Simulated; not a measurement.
# The tungsten atom (quintet): the correlation ladder, def2-TZVPP

How much of the correlation energy of the tungsten atom (quintet) does each wave-function method recover here?

Program: an electronic-structure code, Gaussian basis. Level of theory: def2-TZVPP, core rule «outside noble gas», up to 4 orbitals frozen. These are calculated values, not measurements.

The runs, in order: UHF; CCSD(T) on ROHF; CCSD(T) on UHF; CISD; CCSDT(Q) on ROHF; CCSDT(Q) on UHF; CASSCF and MRCISD+Q, 6 electrons in 6 orbitals; CASSCF and MRCISD+Q(relaxed), 6 electrons in 6 orbitals; CASSCF and NEVPT4(SD), 6 electrons in 6 orbitals; CASSCF and NEVPT2, 6 electrons in 6 orbitals.

## 1. The atom

A free atom, in its lowest state of this spin that the program finds. No spin-orbit coupling is included. Elements past krypton take def2 core potentials.

1 atom, charge 0, spin multiplicity 5.

In the tables R marks a restricted open-shell determinant and U an unrestricted one; 'valence' is the active space of 6 electrons in 6 orbitals; energies count from the table's Hartree-Fock row.

## 2. UHF

in.yaml reads:

```yaml
crystal:
  periodic: [false, false, false]
  atoms:
    - {symbol: W, position_ang: [0.000000, 0.000000, 0.000000]}
basis:
  gaussian: {orbitals: def2-TZVPP}
magnetization: {spin_polarized: true, initial_magnetization: 4}
hamiltonian: {xc: hf}
output: {orbitals: {seedname: orbitals}}
```

Command:

```
> dft run in.yaml --threads 1 --pin off --events-out ev --progress --plain --max-ram 2393MiB
```

The program printed:

```text
Functional definition: HF
  name "HF"
  cite "Fock, Z. Phys. 61, 126 (1930) doi:10.1007/BF01340294"
  parent pbe
  exchange = exact_x
  correlation = 0
522 factors; their error is unknown
mean field evaluation 1: about -1804.1192 eV, gradient 7.6e0 eV
mean field evaluation 2: about -1804.5267 eV, gradient 2.6e0 eV
mean field evaluation 4: about -1804.5812 eV, gradient 2.8e-1 eV
mean field evaluation 8: about -1804.5855 eV, gradient 5.6e-2 eV
mean field evaluation 16: about -1804.6574 eV, gradient 6.0e-1 eV
mean field evaluation 32: about -1804.5857 eV, gradient 8.0e-3 eV
mean field evaluation 64: about -1804.6293 eV, gradient 8.5e-2 eV
mean field evaluation 96: about -1804.6257 eV, gradient 4.9e-2 eV
mean field evaluation 128: about -1804.2616 eV, gradient 1.1e0 eV
mean field evaluation 160: about -1804.5773 eV, gradient 8.3e-1 eV
mean field evaluation 192: about -1804.5627 eV, gradient 1.4e0 eV
mean field evaluation 224: about -1804.7035 eV, gradient 3.4e-3 eV
mean field evaluation 256: about -1804.7033 eV, gradient 2.4e-2 eV
mean field evaluation 288: about -1804.7026 eV, gradient 5.9e-2 eV
mean field evaluation 320: about -1803.5513 eV, gradient 1.5e-1 eV
mean field evaluation 352: about -1804.7035 eV, gradient 5.4e-4 eV
mean field -1804.70348957 eV, -66.3216299698 hartree, gradient 2.1e-5 eV, S^2 6.263204; 5 other end points of the search recorded, 0 dependent functions left out
reference -1804.70348957 eV, -66.3216299698 hartree; 9, 5 occupied and 47, 51 virtual orbitals, 522 factors
Total energy: -1804.70348957 eV, -66.3216299698 hartree
```

It took 1.2 s on 1 thread of Intel Xeon 6975P-C, shared host.

From the report: ⟨S²⟩ of the determinant 6.263 (pure quintet: 6.00).

## 3. CCSD(T) on ROHF

in.yaml reads:

```yaml
crystal:
  periodic: [false, false, false]
  atoms:
    - {symbol: W, position_ang: [0.000000, 0.000000, 0.000000]}
basis:
  gaussian: {orbitals: def2-TZVPP}
magnetization: {spin_polarized: false, initial_magnetization: 4}
correlation: {method: ccsd_t, electrons: outside_noble_gas}
```

The command is unchanged.

The program printed (excerpt; [...] marks lines left out):

```text
Functional definition: HF
  name "HF"
  cite "Fock, Z. Phys. 61, 126 (1930) doi:10.1007/BF01340294"
  parent pbe
[...]
367 factors; integrals over basis functions are off by at most 2.1e-4 eV
[...]
mean field -1804.40143864 eV, -66.3105298026 hartree, gradient 9.9e-7 eV, S^2 6.000000; 14 other end points of the search recorded, 0 dependent functions left out
[...]
determinant -1804.40143864 eV, -66.3105298026 hartree, with singles and doubles -1807.45388773 eV, -66.4227052379 hartree
determinant -1804.37801230 eV, -66.3096689006 hartree, with singles and doubles -1807.45456004 eV, -66.4227299449 hartree
determinant -1802.55945415 eV, -66.2428381213 hartree, with singles and doubles -1805.48420657 eV, -66.3503207902 hartree
determinant -1802.15166705 eV, -66.2278522217 hartree, with singles and doubles -1805.20181551 eV, -66.3399431103 hartree
determinant -1802.05105905 eV, -66.2241549462 hartree, with singles and doubles -1805.22091960 eV, -66.3406451726 hartree
determinant -1801.97676592 eV, -66.2214247239 hartree, with singles and doubles -1804.97334891 eV, -66.3315471177 hartree
determinant -1804.40143864 eV, -66.3105298026 hartree, with singles and doubles -1807.40593449 eV, -66.4209429887 hartree
determinant -1804.37801230 eV, -66.3096689006 hartree, with singles and doubles -1807.42046296 eV, -66.4214769003 hartree
4 core orbitals not correlated: weight in the atoms' cores, before any rotation towards them, 1.000 or more for the frozen orbitals, at most 0.000 for the correlated occupied ones
reference -1804.37801230 eV, -66.3096689006 hartree; 5, 1 occupied and 47, 51 virtual orbitals, 367 factors
second order -2.63880701 eV of doubles, -0.05792235 eV of singles
cycle   1  -3.04245202 eV  change   -1.3e-6 eV  update   3.9e-6
perturbative correction -0.15490632 eV, -0.0056927021 hartree
Total energy: -1807.57537063 eV, -66.4271696520 hartree
```

It took 5.5 s on 1 thread of Intel Xeon 6975P-C, shared host.

From the report: correlation -3.1974 eV; T1 0.068; largest double amplitude 0.10.

## 4. CCSD(T) on UHF

in.yaml reads:

```yaml
crystal:
  periodic: [false, false, false]
  atoms:
    - {symbol: W, position_ang: [0.000000, 0.000000, 0.000000]}
basis:
  gaussian: {orbitals: def2-TZVPP}
magnetization: {spin_polarized: true, initial_magnetization: 4}
correlation: {method: ccsd_t, electrons: outside_noble_gas}
```

The command is unchanged.

The program printed (excerpt; [...] marks lines left out):

```text
Functional definition: HF
  name "HF"
  cite "Fock, Z. Phys. 61, 126 (1930) doi:10.1007/BF01340294"
  parent pbe
[...]
367 factors; integrals over basis functions are off by at most 2.1e-4 eV
[...]
mean field -1804.70351988 eV, -66.3216310836 hartree, gradient 2.9e-6 eV, S^2 6.263196; 21 other end points of the search recorded, 0 dependent functions left out
determinant -1804.70351988 eV, -66.3216310836 hartree, with singles and doubles -1807.58698472 eV, -66.4275964619 hartree
determinant -1804.62551086 eV, -66.3187643048 hartree, with singles and doubles -1807.56228367 eV, -66.4266887153 hartree
determinant -1803.55153767 eV, -66.2792965183 hartree, with singles and doubles -1806.70398627 eV, -66.3951468673 hartree
determinant -1803.38825512 eV, -66.2732959953 hartree, with singles and doubles -1806.72932678 eV, -66.3960781139 hartree
determinant -1803.22045534 eV, -66.2671294670 hartree, with singles and doubles -1806.12234872 eV, -66.3737720817 hartree
determinant -1802.66742014 eV, -66.2468057981 hartree, with singles and doubles -1805.57969191 eV, -66.3538298118 hartree
determinant -1802.29933323 eV, -66.2332788538 hartree, with singles and doubles -1805.37355774 eV, -66.3462545208 hartree
determinant -1804.70351988 eV, -66.3216310836 hartree, with singles and doubles -1807.54828163 eV, -66.4261741498 hartree
determinant -1804.62551086 eV, -66.3187643048 hartree, with singles and doubles -1807.51839622 eV, -66.4250758812 hartree
4 core orbitals not correlated: weight in the atoms' cores, before any rotation towards them, 0.999 or more for the frozen orbitals, at most 0.000 for the correlated occupied ones
reference -1804.70351988 eV, -66.3216310836 hartree; 5, 1 occupied and 47, 51 virtual orbitals, 367 factors
second order -2.49004071 eV of doubles, -0.00000000 eV of singles
cycle   1  -2.84476244 eV  change   -6.9e-7 eV  update   3.2e-6
perturbative correction -0.14638439 eV, -0.0053795272 hartree
Total energy: -1807.69466672 eV, -66.4315537024 hartree
```

It took 6.5 s on 1 thread of Intel Xeon 6975P-C, shared host.

From the report: ⟨S²⟩ of the determinant 6.263 (pure quintet: 6.00); correlation -2.9911 eV; T1 0.022; largest double amplitude 0.09.

## 5. CISD

in.yaml reads:

```yaml
crystal:
  periodic: [false, false, false]
  atoms:
    - {symbol: W, position_ang: [0.000000, 0.000000, 0.000000]}
basis:
  gaussian: {orbitals: def2-TZVPP}
magnetization: {spin_polarized: false, initial_magnetization: 4}
correlation: {active_space: {ras: {orbitals: [1, 4, 47], electrons: 6, max_holes: 2, max_particles: 2}, fixed_orbitals: true}}
```

The command is unchanged.

The program printed:

```text
Functional definition: HF
  name "HF"
  cite "Fock, Z. Phys. 61, 126 (1930) doi:10.1007/BF01340294"
  parent pbe
  exchange = exact_x
  correlation = 0
367 factors; integrals over basis functions are off by at most 2.1e-4 eV
mean field evaluation 1: about -1803.4911 eV, gradient 9.0e0 eV
mean field evaluation 2: about -1803.4911 eV, gradient 9.0e0 eV
mean field evaluation 4: about -1804.3811 eV, gradient 1.7e0 eV
mean field evaluation 8: about -1804.4014 eV, gradient 1.5e-3 eV
mean field evaluation 16: about -1804.3990 eV, gradient 7.0e-1 eV
mean field evaluation 32: about -1804.4014 eV, gradient 2.4e-6 eV
mean field evaluation 64: about -1804.4014 eV, gradient 8.2e-3 eV
mean field evaluation 96: about -1804.3780 eV, gradient 3.1e-6 eV
mean field evaluation 128: about -1804.4012 eV, gradient 4.5e-2 eV
mean field -1804.40143864 eV, -66.3105298026 hartree, gradient 9.9e-7 eV, S^2 6.000000; 10 other end points of the search recorded, 0 dependent functions left out
reference -1804.40143864 eV, -66.3105298026 hartree; 9, 5 occupied and 47, 51 virtual orbitals, 367 factors
state -1807.31713180 eV, -66.4176795499 hartree
Total energy: -1807.31713180 eV, -66.4176795499 hartree
```

Run time: 2.7 s. Hardware: 1 thread of Intel Xeon 6975P-C, shared host.

From the report: 8,311 determinants.

## 6. CCSDT(Q) on ROHF

in.yaml reads:

```yaml
crystal:
  periodic: [false, false, false]
  atoms:
    - {symbol: W, position_ang: [0.000000, 0.000000, 0.000000]}
basis:
  gaussian: {orbitals: def2-TZVPP}
magnetization: {spin_polarized: false, initial_magnetization: 4}
correlation: {method: ccsdt_q, electrons: outside_noble_gas}
```

The command is unchanged.

The program printed (excerpt; [...] marks lines left out):

```text
Functional definition: HF
  name "HF"
  cite "Fock, Z. Phys. 61, 126 (1930) doi:10.1007/BF01340294"
  parent pbe
[...]
588 factors; integrals over basis functions are off by at most 2.2e-8 eV
[...]
mean field -1804.40143440 eV, -66.3105296472 hartree, gradient 9.9e-7 eV, S^2 6.000000; 14 other end points of the search recorded, 0 dependent functions left out
[...]
determinant -1804.40143440 eV, -66.3105296472 hartree, with singles and doubles -1807.45389159 eV, -66.4227053796 hartree
determinant -1804.37800789 eV, -66.3096687386 hartree, with singles and doubles -1807.45456453 eV, -66.4227301098 hartree
determinant -1802.55945379 eV, -66.2428381080 hartree, with singles and doubles -1805.48420249 eV, -66.3503206405 hartree
determinant -1802.15166694 eV, -66.2278522178 hartree, with singles and doubles -1805.20181147 eV, -66.3399429619 hartree
determinant -1802.05105894 eV, -66.2241549421 hartree, with singles and doubles -1805.22092296 eV, -66.3406452962 hartree
determinant -1801.97676539 eV, -66.2214247045 hartree, with singles and doubles -1804.97334305 eV, -66.3315469024 hartree
determinant -1804.40143440 eV, -66.3105296472 hartree, with singles and doubles -1807.40592947 eV, -66.4209428043 hartree
determinant -1804.37800789 eV, -66.3096687386 hartree, with singles and doubles -1807.42045836 eV, -66.4214767310 hartree
4 core orbitals not correlated: weight in the atoms' cores, before any rotation towards them, 1.000 or more for the frozen orbitals, at most 0.000 for the correlated occupied ones
reference -1804.37800789 eV, -66.3096687386 hartree; 5, 1 occupied and 47, 51 virtual orbitals, 588 factors
second order -2.63882022 eV of doubles, -0.05792258 eV of singles
cycle   1  -2.88905671 eV  change   -1.9e-1 eV  update   6.9e-2
[...]
cycle  29  -3.23151012 eV  change   -1.7e-7 eV  update   2.3e-7
perturbative correction -0.01101788 eV, -0.0004048995 hartree
Total energy: -1807.62053589 eV, -66.4288294446 hartree
```

Wall time 17 s (1 thread of Intel Xeon 6975P-C, shared host); peak memory 0.28 GiB.

From the report: correlation -3.2425 eV; T1 0.036; largest double amplitude 0.13.

## 7. CCSDT(Q) on UHF

in.yaml reads:

```yaml
crystal:
  periodic: [false, false, false]
  atoms:
    - {symbol: W, position_ang: [0.000000, 0.000000, 0.000000]}
basis:
  gaussian: {orbitals: def2-TZVPP}
magnetization: {spin_polarized: true, initial_magnetization: 4}
correlation: {method: ccsdt_q, electrons: outside_noble_gas}
```

Launched as before.

The program printed (excerpt; [...] marks lines left out):

```text
Functional definition: HF
  name "HF"
  cite "Fock, Z. Phys. 61, 126 (1930) doi:10.1007/BF01340294"
  parent pbe
[...]
588 factors; integrals over basis functions are off by at most 2.2e-8 eV
[...]
mean field -1804.70351965 eV, -66.3216310750 hartree, gradient 3.2e-6 eV, S^2 6.263198; 22 other end points of the search recorded, 0 dependent functions left out
determinant -1804.70351965 eV, -66.3216310750 hartree, with singles and doubles -1807.58677493 eV, -66.4275887523 hartree
determinant -1804.62551033 eV, -66.3187642856 hartree, with singles and doubles -1807.56164365 eV, -66.4266651950 hartree
determinant -1803.55152947 eV, -66.2792962170 hartree, with singles and doubles -1806.70393658 eV, -66.3951450413 hartree
determinant -1803.38825471 eV, -66.2732959803 hartree, with singles and doubles -1806.74064027 eV, -66.3964938772 hartree
[...]
determinant -1802.29933316 eV, -66.2332788512 hartree, with singles and doubles -1805.37886372 eV, -66.3464495121 hartree
determinant -1801.69978573 eV, -66.2112458897 hartree, with singles and doubles -1804.06811431 eV, -66.2982803596 hartree
determinant -1804.70351965 eV, -66.3216310750 hartree, with singles and doubles -1807.54827625 eV, -66.4261739521 hartree
determinant -1804.62551033 eV, -66.3187642856 hartree, with singles and doubles -1807.51839030 eV, -66.4250756635 hartree
4 core orbitals not correlated: weight in the atoms' cores, before any rotation towards them, 0.999 or more for the frozen orbitals, at most 0.000 for the correlated occupied ones
reference -1804.70351965 eV, -66.3216310750 hartree; 5, 1 occupied and 47, 51 virtual orbitals, 588 factors
second order -2.49004615 eV of doubles, -0.00000000 eV of singles
cycle   1  -2.70409228 eV  change   -2.1e-1 eV  update   6.8e-2
[...]
cycle  10  -2.99251230 eV  change    2.5e-7 eV  update   8.5e-8
perturbative correction -0.01851867 eV, -0.0006805487 hartree
Total energy: -1807.71455062 eV, -66.4322844224 hartree
```

It took 30 s on 1 thread of Intel Xeon 6975P-C, shared host; peak memory 0.33 GiB.

From the report: ⟨S²⟩ of the determinant 6.263 (pure quintet: 6.00); correlation -3.0110 eV; T1 0.119; largest double amplitude 0.25.

(Continued in part 2 of 2.)
